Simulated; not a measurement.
# SiNi: magnetic states, part 2 of 2

Aim: for SiNi, compare magnetic states; the runs are relaxing cell and atoms and single point.

DFT LDA, scalar-relativistic, plane waves, PAW. The steps go on from the part before.

## (4) Single point: moments ++++

File input.yaml:

```yaml
crystal:
  lattice:
    - [5.1731, 0.0, 0.0]
    - [0.0, 3.3381, 0.0]
    - [0.0, 0.0, 5.6049]
  atoms:
    - { symbol: Si, position: [0.32128, 0.75, 0.0825] }
    - { symbol: Si, position: [0.17872, 0.25, 0.5825] }
    - { symbol: Si, position: [0.82128, 0.75, 0.4175] }
    - { symbol: Si, position: [0.67872, 0.25, 0.9175] }
    - { symbol: Ni, position: [0.00779, 0.25, 0.18752], spin: 1.5 }
    - { symbol: Ni, position: [0.49221, 0.75, 0.68752], spin: 1.5 }
    - { symbol: Ni, position: [0.50779, 0.25, 0.31248], spin: 1.5 }
    - { symbol: Ni, position: [0.99221, 0.75, 0.81248], spin: 1.5 }
magnetization:
  spin_polarized: true
scf:
  occupations: { method: gaussian, width: 0.05 }
output:
  populations: true
hamiltonian:
  xc: lda
kpoints:
  mp_grid: { grid: [6, 9, 6] }
```

Launch:

```sh
dft run input.yaml --threads 2 --pin off --max-ram 8192MiB --backend cpu --events-out ev --progress --plain --runs-dir out
```

What it wrote, cut to the lines that bear on the results:

```text
[...]
Pseudopotentials: kind: paw
Pseudopotential: Si, paw, valence charge 4, recommended cutoff 420 eV (normal), Si.paw
Pseudopotential: Ni, paw, valence charge 18, recommended cutoff 420 eV (normal), Ni.paw
Functional definition: SPW92
[...]
Crystal: 8 atoms, lattice volume = 96.787 Å³
Basis set: ecut = 420 eV, 1905 PW (Γ)
Bands: 57, of which v1, the nominal top of the filled ones, is band 44 counted from 1 (43 counted from 0)
Symmetry: 8 space group operations
Space group: Pnma (ITA 62), of the structure as read, at distance tolerance 4.6e-5 Å
Magnetic group: BNS 62.441 (UNI 539), of the structure as read, at distance tolerance 4.6e-5 Å
k-points: 80 of 324
[...]
Starting moments: Σ|m| = 6 μB on 4 of 8 sites
[...]
SCF iter   1: F=—  HF=-25529.189533 eV  |F-HF|=—  |Δ(HF+E_count)|=         —  Δρ=1.68e-1 (↑1.68e-1 ↓9.78e-2)  dr2=3.89e0  dr2_m=1.51e1  M=0.288 μB ∫|m|=0.674 μB  β_m=0.30  ethr=3.10e-3  ⟨swp⟩=6.6  Hψ=35145  notcnv=0  defer=39
[...]
WARN: the starting moments were not kept: the SCF closed with an absolute magnetisation of 2.1e-7 μB, where they sum to 6 μB in size (4 sites). That is at most 0.1 of that sum. Measured as dr2_m measures the in/out step, that magnetisation stands 8.6e-15 eV from none, at or under the [...]
SCF converged after 12 iterations
Magnetization: -0.0000 μB (44.0000 up, 44.0000 down)
Absolute magnetization: 0.0000 μB (∫|ρ↑−ρ↓|, with the PAW one-centre terms)
Spin contamination: 0.0000 ħ² per cell (⟨S²⟩ above its minimum at these occupations)
[...]
Free energy (F): -25532.855188 eV
[...]
E sigma→0 (E₀):  -25532.853701 eV
Entropy (-TS):   -0.002974 eV (-0.372 meV/atom)
Fermi energy:    14.407943 eV
[...]
--- Band table (eV; the first three rows and the last of 160) ---
[...]
--- Löwdin populations: 8 sites ---
  site symbol       q [e]    m [muB]
     0     Si      4.2448    -0.0000
     1     Si      4.2448    -0.0000
     2     Si      4.2448    -0.0000
     3     Si      4.2448    -0.0000
     4     Ni     17.5097    -0.0000
     5     Ni     17.5097    -0.0000
     6     Ni     17.5097    -0.0000
     7     Ni     17.5097    -0.0000
  spilling = 0.011157 (of n_electrons = 88.000000)
```

Wall time 32 s (2 threads of Intel Xeon at 2.30GHz, shared host); peak memory 0.88 GiB.

Site by site:

```
atom  Löwdin electrons
 Si1              4.24
 Si2              4.24
 Si3              4.24
 Si4              4.24
 Ni5             17.51
 Ni6             17.51
 Ni7             17.51
 Ni8             17.51
```

The Löwdin counts miss 0.98 of the 88 electrons, which the atomic orbitals do not span, so they are no charges.

## (5) Single point: moments ++−−

Edit input.yaml of step 4 so:

```diff
@@ -12,4 +12,4 @@
     - { symbol: Ni, position: [0.49221, 0.75, 0.68752], spin: 1.5 }
-    - { symbol: Ni, position: [0.50779, 0.25, 0.31248], spin: 1.5 }
-    - { symbol: Ni, position: [0.99221, 0.75, 0.81248], spin: 1.5 }
+    - { symbol: Ni, position: [0.50779, 0.25, 0.31248], spin: -1.5 }
+    - { symbol: Ni, position: [0.99221, 0.75, 0.81248], spin: -1.5 }
 magnetization:
```

Launch:

```sh
dft run input.yaml --threads 2 --pin off --max-ram 8192MiB --backend cpu --events-out ev --progress --plain --runs-dir out
```

What it wrote, cut to the lines that bear on the results:

```text
[...]
[... 4 set-up lines as earlier in the session ...]
[...]
Crystal: 8 atoms, lattice volume = 96.787 Å³
Basis set: ecut = 420 eV, 1905 PW (Γ)
Bands: 57, of which v1, the nominal top of the filled ones, is band 44 counted from 1 (43 counted from 0)
Symmetry: 4 space group operations
Space group: Pmn21 (ITA 31), of the structure as read, at distance tolerance 4.6e-5 Å
Magnetic group: BNS 62.445 (UNI 543), of the structure as read, at distance tolerance 4.6e-5 Å
k-points: 80 of 324 (time reversal used)
[...]
Starting moments: Σ|m| = 6 μB on 4 of 8 sites
Starting magnetic order: antiferromagnet; an inversion exchanges its spin sublattices: spin-degenerate at every k-point
[...]
WARN: the starting moments were not kept: the SCF closed with an absolute magnetisation of 4.6e-7 μB, where they sum to 6 μB in size (4 sites). That is at most 0.1 of that sum. Measured as dr2_m measures the in/out step, that magnetisation stands 6.0e-14 eV from none, at or under the [...]
SCF converged after 13 iterations
Magnetization: -0.0000 μB (44.0000 up, 44.0000 down)
Absolute magnetization: 0.0000 μB (∫|ρ↑−ρ↓|, with the PAW one-centre terms)
Spin contamination: 0.0000 ħ² per cell (⟨S²⟩ above its minimum at these occupations)
[...]
Free energy (F): -25532.855188 eV
[...]
E sigma→0 (E₀):  -25532.853701 eV
Entropy (-TS):   -0.002975 eV (-0.372 meV/atom)
Fermi energy:    14.407986 eV
[...]
--- Band table (eV; the first three rows and the last of 160) ---
[...]
--- Löwdin populations: 8 sites ---
  site symbol       q [e]    m [muB]
     0     Si      4.2449     0.0000
     1     Si      4.2449     0.0000
     2     Si      4.2449     0.0000
     3     Si      4.2449     0.0000
     4     Ni     17.5097    -0.0000
     5     Ni     17.5097    -0.0000
     6     Ni     17.5097     0.0000
     7     Ni     17.5097     0.0000
  spilling = 0.011158 (of n_electrons = 88.000000)
```

Run time: 2.5 min. Hardware: 2 threads of Intel Xeon at 2.30GHz, shared host; peak memory 1.1 GiB.

Site by site:

```
atom  Löwdin electrons
 Si1              4.24
 Si2              4.24
 Si3              4.24
 Si4              4.24
 Ni5             17.51
 Ni6             17.51
 Ni7             17.51
 Ni8             17.51
```

The Löwdin counts miss 0.98 of the 88 electrons, which the atomic orbitals do not span, so they are no charges.

## (6) Single point: moments +−+−

Edit input.yaml of step 5 so:

```diff
@@ -11,4 +11,4 @@
     - { symbol: Ni, position: [0.00779, 0.25, 0.18752], spin: 1.5 }
-    - { symbol: Ni, position: [0.49221, 0.75, 0.68752], spin: 1.5 }
-    - { symbol: Ni, position: [0.50779, 0.25, 0.31248], spin: -1.5 }
+    - { symbol: Ni, position: [0.49221, 0.75, 0.68752], spin: -1.5 }
+    - { symbol: Ni, position: [0.50779, 0.25, 0.31248], spin: 1.5 }
     - { symbol: Ni, position: [0.99221, 0.75, 0.81248], spin: -1.5 }
```

Launch:

```sh
dft run input.yaml --threads 2 --pin off --max-ram 8192MiB --backend cpu --events-out ev --progress --plain --runs-dir out
```

What it wrote, cut to the lines that bear on the results:

```text
[...]
WARN: the starting moments were not kept: the SCF closed with an absolute magnetisation of 1.9e-6 μB, where they sum to 6 μB in size (4 sites). That is at most 0.1 of that sum. Measured as dr2_m measures the in/out step, that magnetisation stands 1.8e-12 eV from none, at or under the [...]
SCF converged after 14 iterations
Magnetization: -0.0000 μB (44.0000 up, 44.0000 down)
Absolute magnetization: 0.0000 μB (∫|ρ↑−ρ↓|, with the PAW one-centre terms)
Spin contamination: 0.0000 ħ² per cell (⟨S²⟩ above its minimum at these occupations)
[...]
Free energy (F): -25532.855188 eV
[...]
E sigma→0 (E₀):  -25532.853701 eV
Entropy (-TS):   -0.002974 eV (-0.372 meV/atom)
Fermi energy:    14.407915 eV
[...]
--- Band table (eV; the first three rows and the last of 160) ---
[...]
--- Löwdin populations: 8 sites ---
  site symbol       q [e]    m [muB]
     0     Si      4.2448    -0.0000
     1     Si      4.2448     0.0000
     2     Si      4.2448    -0.0000
     3     Si      4.2448     0.0000
     4     Ni     17.5097     0.0000
     5     Ni     17.5097    -0.0000
     6     Ni     17.5097     0.0000
     7     Ni     17.5097    -0.0000
  spilling = 0.011157 (of n_electrons = 88.000000)
```

It took 3.4 min on 2 threads of Intel Xeon at 2.30GHz, shared host; peak memory 1.1 GiB.

Per atom:

```
atom  Löwdin electrons
 Si1              4.24
 Si2              4.24
 Si3              4.24
 Si4              4.24
 Ni5             17.51
 Ni6             17.51
 Ni7             17.51
 Ni8             17.51
```

The Löwdin counts miss 0.98 of the 88 electrons, which the atomic orbitals do not span, so they are no charges.

## (7) Single point: moments +−−+

Edit input.yaml of step 6 so:

```diff
@@ -12,4 +12,4 @@
     - { symbol: Ni, position: [0.49221, 0.75, 0.68752], spin: -1.5 }
-    - { symbol: Ni, position: [0.50779, 0.25, 0.31248], spin: 1.5 }
-    - { symbol: Ni, position: [0.99221, 0.75, 0.81248], spin: -1.5 }
+    - { symbol: Ni, position: [0.50779, 0.25, 0.31248], spin: -1.5 }
+    - { symbol: Ni, position: [0.99221, 0.75, 0.81248], spin: 1.5 }
 magnetization:
```

Launch:

```sh
dft run input.yaml --threads 2 --pin off --max-ram 8192MiB --backend cpu --events-out ev --progress --plain --runs-dir out
```

What it wrote, cut to the lines that bear on the results:

```text
[...]
[... 4 set-up lines as earlier in the session ...]
[...]
Crystal: 8 atoms, lattice volume = 96.787 Å³
Basis set: ecut = 420 eV, 1905 PW (Γ)
Bands: 57, of which v1, the nominal top of the filled ones, is band 44 counted from 1 (43 counted from 0)
[... 1 set-up line as earlier in the session ...]
Space group: P21/m (ITA 11), of the structure as read, at distance tolerance 4.6e-5 Å
Magnetic group: BNS 62.448 (UNI 546), of the structure as read, at distance tolerance 4.6e-5 Å
k-points: 100 of 324
[...]
Starting moments: Σ|m| = 6 μB on 4 of 8 sites
Starting magnetic order: altermagnet, d-wave, planar spin-momentum locking; spin-degenerate planes through Γ normal to [0 0 1], [1 0 0] of the run's lattice
[...]
WARN: the starting moments were not kept: the SCF closed with an absolute magnetisation of 8.0e-7 μB, where they sum to 6 μB in size (4 sites). That is at most 0.1 of that sum. Measured as dr2_m measures the in/out step, that magnetisation stands 2.1e-13 eV from none, at or under the [...]
SCF converged after 13 iterations
Magnetization: -0.0000 μB (44.0000 up, 44.0000 down)
Absolute magnetization: 0.0000 μB (∫|ρ↑−ρ↓|, with the PAW one-centre terms)
Spin contamination: 0.0000 ħ² per cell (⟨S²⟩ above its minimum at these occupations)
[...]
Free energy (F): -25532.855188 eV
[...]
E sigma→0 (E₀):  -25532.853701 eV
Entropy (-TS):   -0.002974 eV (-0.372 meV/atom)
Fermi energy:    14.407940 eV
[...]
--- Band table (eV; the first three rows and the last of 200) ---
[...]
--- Löwdin populations: 8 sites ---
  site symbol       q [e]    m [muB]
     0     Si      4.2448    -0.0000
     1     Si      4.2448     0.0000
     2     Si      4.2448     0.0000
     3     Si      4.2448    -0.0000
     4     Ni     17.5097    -0.0000
     5     Ni     17.5097     0.0000
     6     Ni     17.5097     0.0000
     7     Ni     17.5097    -0.0000
  spilling = 0.011157 (of n_electrons = 88.000000)
```

Run time: 3 min. Hardware: 2 threads of Intel Xeon at 2.30GHz, shared host; peak memory 1.3 GiB.

Per atom:

```
atom  Löwdin electrons
 Si1              4.24
 Si2              4.24
 Si3              4.24
 Si4              4.24
 Ni5             17.51
 Ni6             17.51
 Ni7             17.51
 Ni8             17.51
```

The Löwdin counts miss 0.98 of the 88 electrons, which the atomic orbitals do not span, so they are no charges.

## (8) Results

What follows sums up all 2 parts.

```
step  volume (Å³/atom)  pressure (GPa)  energy above the lowest (meV/atom)  gap on the mesh (eV)     time
   2             11.52             0.0                                 0.0                   n/a     69 s
   3             12.10             n/a                                17.6                   n/a    7.4 s
   4             12.10             n/a                                17.6                  0.00     32 s
   5             12.10             n/a                                17.6                  0.00  2.5 min
   6             12.10             n/a                                17.6                  0.00  3.4 min
   7             12.10             n/a                                17.6                  0.00    3 min
```

| quantity | value |
| --- | --- |
| relaxed cell, step 2 | a = 5.091 Å, b = 3.304 Å, c = 5.479 Å, α = 90.00°, β = 90.00°, γ = 90.00° |

**Reading.** All runs end in the same magnetic state. The starting moments died out in steps 4, 5, 6, 7.
